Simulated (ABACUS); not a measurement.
Ge2W:

```
W Ge
1.0
    -1.66000    1.66000    4.09600
     1.66000   -1.66000    4.09600
     1.66000    1.66000   -4.09600
W Ge
1 2
Direct
  0.00000 0.00000 0.00000
  0.66670 0.66670 0.00000
  0.33330 0.33330 0.00000
```

| Item | Value |
| --- | --- |
| Program | ABACUS 3.10.1 |
| Task | single point |
| Functional | PBE |
| Potentials or basis | PseudoDojo NC SR 0.4.1 PBE standard |
| Cutoff | 1361 eV |
| Density cutoff | 5442 eV |
| Basis | DZP LCAO (the cutoffs set its grid) |
| k mesh | 11 × 11 × 11 |
| Occupations | fermi-dirac, width 0.05 eV |
| Spin | no spin polarisation |

On this cell: pressure 6.3 GPa; largest force 0.561 eV/Å; band gap on the k mesh none (metal or under the smearing width).

The same run follows on a disturbed copy (atoms moved at random, drawn with an rms of 0.05 Å):

```xyz
3
Lattice="-1.6600 1.6600 4.0960 1.6600 -1.6600 4.0960 1.6600 1.6600 -4.0960" Properties=species:S:1:pos:R:3 pbc="T T T"
W     0.0144    0.0423   -0.0242
Ge   -0.0135    0.0073    5.4369
Ge    0.0128   -0.0004    2.6902
```

Q: What does the disturbed cell give?

A: The energy (extrapolated to zero smearing) moves by +6.5 meV/atom; pressure 6.3 GPa; largest force 0.783 eV/Å; band gap on the k mesh none (metal or under the smearing width).

Forces in eV/Å, atoms in the order of the input:
```
W   -0.123 -0.312 -0.097
Ge   0.217  0.117 -0.656
Ge  -0.093  0.195  0.752
```

Stress tensor (GPa, compression positive):
```
 6.06  0.08 -0.04
 0.08  6.01  0.06
-0.04  0.06  6.95
```

Caveats: the atomic orbitals were generated for these runs and aren't a published set; the cell's inner coordinates are idealised or old, which leaves forces on the atoms; the basis of atomic orbitals isn't converged, which shifts pressures, moduli and gaps.

Cost: of two timed runs behind this (PBE single point; inputs of 3 atoms), the shorter took 15 s of wall time and the longer 28 s, on 4 MPI ranks of Intel Xeon at 2.6 GHz (Ice Lake). Launch command: `OMP_NUM_THREADS=1 mpirun -np 4 abacus > log`. The hosts were shared with other jobs, which can slow a run.
